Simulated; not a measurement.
# WS2 (Tungstenite): properties at the relaxed cell, part 2 of 2

The task, for WS2 (Tungstenite): see whether it has a gap, which orbitals make up the states near it and how charge is shared, get the carriers' masses and compare with the cell as listed.

DFT PBE+D3(BJ), scalar-relativistic, plane waves, PAW. The steps go on from the part before.

**3. Band edges anywhere in the zone**

input.yaml reads:

```yaml
crystal:
  lattice:
    - [1.5785298442, 0.9113646305, 6.0389213181]
    - [-1.5785298442, 0.9113646305, 6.0389213181]
    - [0.0, -1.822729261, 6.0389213181]
  atoms:
    - { symbol: W, position: [0.000655957, 0.000655957, 0.000655957] }
    - { symbol: S, position: [0.2472102229, 0.2472102229, 0.2472102229] }
    - { symbol: S, position: [0.4208338201, 0.4208338201, 0.4208338201] }
basis:
  ecutwfc: 420
kpoints:
  mp_grid: { grid: [12, 12, 12] }
  band_path: { path: [VBM, CBM], npoints: 2 }
hamiltonian:
  xc: pbe
  dispersion: d3bj
scf:
  occupations: { method: gaussian, width: 0.02 }
output:
  forces: false
  stress: false
  eigenvalues: true
checkpoint:
  read: start.run
  write: ck
  compress: false
  write_wavefunctions: false
  write_every: 100000
```

On the command line:

```console
$ dft run input.yaml --threads 1 --pin off --max-ram 2560MiB --backend cpu --events-out ev --progress --plain --runs-dir out
```

The program printed (excerpt; [...] marks lines left out):

```text
Warning: checkpoint.read: basis.xc_grid differs: saved 2, current 1 (points along each axis for each point of the dense box; where the key is left out runs that use forces, runs that use the stress, dielectric runs by a finite field, finite-displacement phonons, runs of [...]
Warning: checkpoint.read: basis.fft_grid_basis: the saved state records [[1, -1, 0], [0, 1, 0], [0, -1, 1]]; without it this run's FFT boxes would lie on [[1, 0, -1], [0, 1, -1], [0, 0, 1]]; this run lays them on the saved basis, on which the saved density and orbitals are stored
Warning: RAYON_NUM_THREADS=1 ignored (pool sized by the plan → 1); use --threads N
[...]
Pseudopotentials: kind: paw
Pseudopotential: W, paw, valence charge 14, recommended cutoff 420 eV (normal), W.paw
Pseudopotential: S, paw, valence charge 6, recommended cutoff 420 eV (normal), S.paw
Functional definition: PBE
[...]
Crystal: 3 atoms, lattice volume = 52.126 Å³
Basis set: ecut = 420 eV, 999 PW (Γ), FFT grids on a1−a2, a2, −a2+a3
Bands: 17, of which v1, the nominal top of the filled ones, is band 13 counted from 1 (12 counted from 0)
Symmetry: 6 space group operations
Space group: R3m (ITA 160), of the structure as read, at distance tolerance 3.7e-5 Å
k-points: 189 of 1728 (time reversal used)
[...]
SCF iter   1: F=—  HF=-12192.658687 eV  |F-HF|=—  |Δ(HF+E_count)|=         —  Δρ=4.50e-6  dr2=7.08e-9  ethr=2.72e-7  ⟨swp⟩=3.0  Hψ=27669  notcnv=0
[...]
SCF iter   6: F=-12192.658687 eV  HF=-12192.658687 eV  |F-HF|=0.00e0  |Δ(HF+E_count)|=  3.64e-12  Δρ=8.66e-9  dr2=4.82e-14  ethr=1.00e-12  ⟨swp⟩=1.0  Hψ=7182  notcnv=0
[...]
NSCF: frozen V_eff on 32 k-points
NSCF: frozen V_eff on 32 k-points
NSCF: frozen V_eff on 32 k-points
NSCF: frozen V_eff on 32 k-points
NSCF: frozen V_eff on 2 k-points
NSCF: frozen V_eff on 17 k-points
NSCF: frozen V_eff on 10 k-points
NSCF: frozen V_eff on 9 k-points
NSCF: frozen V_eff on 17 k-points
NSCF: frozen V_eff on 5 k-points
NSCF: frozen V_eff on 7 k-points
NSCF: frozen V_eff on 7 k-points
NSCF: frozen V_eff on 6 k-points
NSCF: frozen V_eff on 8 k-points
NSCF: frozen V_eff on 6 k-points
NSCF: frozen V_eff on 3 k-points
SCF converged after 6 iterations
Free energy (F): -12192.658687 eV
[...]
E sigma→0 (E₀):  -12192.658687 eV
Fermi energy:    12.641775 eV
[...]
--- Band table (eV; the first three rows and the last of 189) ---
  k-point 0: bands = ["-62.4601", "-26.7618", "-26.5796", "-26.5796", "-3.5850", "-1.5234", "4.3511", "8.6234", "8.6234", "9.8355", "9.8355", "10.7589", "10.8341", "14.3027", "14.3027", "14.6143", "14.6143"]
[...]
```

It took 47 s on 1 thread of Arm Neoverse N1, shared host; peak memory 0.43 GiB.

start.run is the saved state of the run that this one goes on from.

**4. Eigenvalues a small step from each edge**

Changes to input.yaml since step 3:

```diff
@@ -13,3 +13,2 @@
   mp_grid: { grid: [12, 12, 12] }
-  band_path: { path: [VBM, CBM], npoints: 2 }
 hamiltonian:
@@ -23,2 +22,35 @@
   eigenvalues: true
+  eigenstates:
+    kpoints:
+      - [0.5, 0.5, 0.5]
+      - [0.505024617, 0.494975383, 0.5]
+      - [0.494975383, 0.505024617, 0.5]
+      - [0.502900964, 0.502900964, 0.494198073]
+      - [0.497099036, 0.497099036, 0.505801927]
+      - [0.519222484, 0.519222484, 0.519222484]
+      - [0.480777516, 0.480777516, 0.480777516]
+      - [0.505604232, 0.498498351, 0.495897418]
+      - [0.494395768, 0.501501649, 0.504102582]
+      - [0.517145289, 0.510039408, 0.513592348]
+      - [0.482854711, 0.489960592, 0.486407652]
+      - [0.51564364, 0.51564364, 0.509489766]
+      - [0.48435636, 0.48435636, 0.490510234]
+      - [0.515673942, 0.509872015, 0.507748362]
+      - [0.484326058, 0.490127985, 0.492251638]
+      - [0.0, 0.177083, -0.179688]
+      - [0.005024617, 0.172058383, -0.179688]
+      - [-0.005024617, 0.182107617, -0.179688]
+      - [0.002900964, 0.179983964, -0.185489927]
+      - [-0.002900964, 0.174182036, -0.173886073]
+      - [0.019222484, 0.196305484, -0.160465516]
+      - [-0.019222484, 0.157860516, -0.198910484]
+      - [0.005604232, 0.175581351, -0.183790582]
+      - [-0.005604232, 0.178584649, -0.175585418]
+      - [0.017145289, 0.187122408, -0.166095652]
+      - [-0.017145289, 0.167043592, -0.193280348]
+      - [0.01564364, 0.19272664, -0.170198234]
+      - [-0.01564364, 0.16143936, -0.189177766]
+      - [0.015673942, 0.186955015, -0.171939638]
+      - [-0.015673942, 0.167210985, -0.187436362]
+    e_range: [-2.400021, 2.400021]
 checkpoint:
```

On the command line:

```console
$ dft run input.yaml --threads 1 --pin off --max-ram 2560MiB --backend cpu --events-out ev --progress --plain --runs-dir out
```

The program printed (excerpt; [...] marks lines left out):

```text
[...]
NSCF: frozen V_eff on 30 k-points
SCF converged after 6 iterations
Free energy (F): -12192.658687 eV
[...]
E sigma→0 (E₀):  -12192.658687 eV
Fermi energy:    12.641775 eV
[...]
--- Band table (eV; the first three rows and the last of 189) ---
  k-point 0: bands = ["-62.4601", "-26.7618", "-26.5796", "-26.5796", "-3.5850", "-1.5234", "4.3511", "8.6234", "8.6234", "9.8355", "9.8355", "10.7589", "10.8341", "14.3027", "14.3027", "14.6143", "14.6143"]
[...]
```

It took 39 s on 1 thread of Arm Neoverse N1, shared host; peak memory 0.43 GiB.

The search puts the valence top at k = (0.500, 0.500, 0.500) and the conduction bottom at (0.000, 0.177, -0.180), 0.90 eV apart.

Effective masses from the curvature, by central differences over 0.02 1/Å, in electron masses along Cartesian directions (n/a: flat, of the wrong sign, or not an extremum):

```
 carrier  band     x     y     z  [110]  [101]  [011]  [111]
    hole    13  0.55  0.55  0.85   0.55   0.67   0.67   0.62
electron    14  0.59  0.59  0.44   0.58   0.53   0.52   0.56
```

Spin-orbit coupling is left out. 

**5. The cell as listed, for comparison**

input.yaml reads:

```yaml
crystal:
  lattice:
    - [1.579, 0.9116360751, 6.1633333333]
    - [-1.579, 0.9116360751, 6.1633333333]
    - [0.0, -1.8232721501, 6.1633333333]
  atoms:
    - { symbol: W, position: [0.0, 0.0, 0.0] }
    - { symbol: S, position: [0.2497, 0.2497, 0.2497] }
    - { symbol: S, position: [0.419, 0.419, 0.419] }
basis:
  ecutwfc: 420
kpoints:
  mp_grid: { grid: [12, 12, 12] }
hamiltonian:
  xc: pbe
  dispersion: d3bj
scf:
  occupations: { method: gaussian, width: 0.02 }
output:
  forces: true
  stress: true
  eigenvalues: true
  populations: true
```

On the command line:

```console
$ dft run input.yaml --threads 1 --pin off --max-ram 2560MiB --backend cpu --events-out ev --progress --plain --runs-dir out
```

The program printed (excerpt; [...] marks lines left out):

```text
Warning: RAYON_NUM_THREADS=1 ignored (pool sized by the plan → 1); use --threads N
[...]
[... 4 set-up lines as earlier in the session ...]
[...]
Crystal: 3 atoms, lattice volume = 53.232 Å³
Basis set: ecut = 420 eV, 1011 PW (Γ), FFT grids on a1−a3, a2−a3, a3, exchange–correlation on 48×48×90 points (8 copies of the dense FFT grid, shifted against one another)
Bands: 17, of which v1, the nominal top of the filled ones, is band 13 counted from 1 (12 counted from 0)
[... 1 set-up line as earlier in the session ...]
Space group: R3m (ITA 160), of the structure as read, at distance tolerance 3.8e-5 Å
k-points: 189 of 1728 (time reversal used)
[...]
SCF converged after 8 iterations
Free energy (F): -12192.647587 eV
[...]
E sigma→0 (E₀):  -12192.647587 eV
Fermi energy:    12.268303 eV
[...]
--- Forces (eV/Å), atoms counted from 1 ---
  atom   1  W      0.00000000     0.00000000     0.60925962
  atom   2  S     -0.00000000    -0.00000000    -0.51703784
  atom   3  S      0.00000000    -0.00000000    -0.09221833
[...]
--- Stress (GPa, compression-positive) ---
        0.412008       0.000000       0.000000
        0.000000       0.412008       0.000000
        0.000000       0.000000       0.824146
  P = ⅓ Tr σ = 0.5494 GPa (5.494 kbar)
--- Band table (eV; the first three rows and the last of 189) ---
  k-point 0: bands = ["-62.8183", "-27.1220", "-26.9432", "-26.9432", "-3.9237", "-1.9299", "4.0931", "8.2065", "8.2065", "9.4559", "9.4559", "10.1764", "10.5542", "13.9417", "13.9417", "14.2857", "14.2857"]
[...]
--- Löwdin populations: 3 sites ---
  site symbol       q [e]
     0      W     13.5484
     1      S      6.1007
     2      S      6.1151
  spilling = 0.009067 (of n_electrons = 26.000000)
```

It took 40 s on 1 thread of Arm Neoverse N1, shared host; peak memory 0.44 GiB.

Per atom:

```
atom  Löwdin electrons
  W1             13.55
  S2              6.10
  S3              6.12
```

The Löwdin counts miss 0.24 of the 26 electrons, which the atomic orbitals do not span, so they are no charges.

**6. The listed cell with its atoms relaxed**

Changes to input.yaml since step 5:

```diff
@@ -22,2 +22,5 @@
   eigenvalues: true
-  populations: true
+relax:
+  adjacent_minimum: "off"
+  f_tol: 0.01
+  max_steps: 40
```

On the command line:

```console
$ dft run input.yaml --threads 1 --pin off --max-ram 2560MiB --backend cpu --events-out ev --progress --plain --runs-dir out
```

The program printed (excerpt; [...] marks lines left out):

```text
[...]
relax step   4: F+E_penalty+E_count = -12192.65520382 eV  Δ(F+E_penalty+E_count) = -5.277e-8 eV  max|allowed force component| = 2.671e-3 eV/Å  Δτ_max = 0.0000 Å  (4 SCF iters, accepted)
SCF converged after 4 iterations
Free energy (F): -12192.655204 eV
[...]
E sigma→0 (E₀):  -12192.655204 eV
Fermi energy:    12.239452 eV
[...]
--- Forces (eV/Å), atoms counted from 1 ---
  atom   1  W      0.00000000    -0.00000000    -0.00058199
  atom   2  S     -0.00000000    -0.00000000    -0.00212173
  atom   3  S      0.00000000     0.00000000     0.00265517
[...]
--- Stress (GPa, compression-positive) ---
       -0.290118       0.000000       0.000000
        0.000000      -0.290118      -0.000000
        0.000000      -0.000000      -0.972193
  P = ⅓ Tr σ = -0.5175 GPa (-5.175 kbar)
--- Band table (eV; the first three rows and the last of 189) ---
  k-point 0: bands = ["-62.8245", "-27.1237", "-26.9424", "-26.9424", "-3.8878", "-1.9215", "4.1020", "8.2776", "8.2776", "9.4967", "9.4967", "10.2120", "10.4837", "13.9662", "13.9662", "14.2318", "14.2318"]
[...]
--- Relaxed structure (4 steps of the walk, 4 accepted, 0 SCFs on fresh bases) ---
  F+E_penalty+E_count = -12192.65520382 eV   max|allowed force component| = 2.671e-3 eV/Å
  atoms:
    - { symbol: W, position: [0.0006623120658238587, 0.0006623120658238587, 0.0006623120658238587] }
    - { symbol: S, position: [0.2488419755906356, 0.2488419755906356, 0.24884197559063556] }
    - { symbol: S, position: [0.4191957123435407, 0.4191957123435407, 0.41919571234354064] }
```

It took 2.1 min on 1 thread of Arm Neoverse N1, shared host; peak memory 0.48 GiB.

**7. Outcome**

What follows sums up all 2 parts.

```
                                     quantity                                                       value
                                          gap                               0.91 eV, indirect on the path
                                Bader charges                                          W +1.37, S -0.68 e
                            gap over the zone                                           0.90 eV, indirect
valence top, conduction bottom (fractional k)               (0.500, 0.500, 0.500), (0.000, 0.177, -0.180)
                                  hole masses                0.55 to 0.85 m0 along the directions sampled
                              electron masses                0.44 to 0.59 m0 along the directions sampled
                                  listed cell   3.7 meV/atom above the relaxed cell, 0.5 GPa, gap 1.02 eV
                   listed cell, atoms relaxed  1.2 meV/atom above the relaxed cell, -0.5 GPa, gap 1.01 eV
```

**Reading.** The gap is 0.91 eV, with the valence top at T and the conduction bottom between Γ and S0 on the path. Of the projected weight, the top eV of the valence band is W 5d (64 %) and S 3p (32 %), and the lowest eV of the conduction band W 5d (64 %) and S 3p (33 %). The charge transfer is moderate (1.4 e by Bader), and the ELF peak of 0.87 on the S–W line shows directed, polar covalent bonding. Electron masses come out at 0.44 to 0.59 and hole masses at 0.55 to 0.85 m0. These cover the sampled directions only. Spin-orbit coupling is left out, which matters for the bands of W.
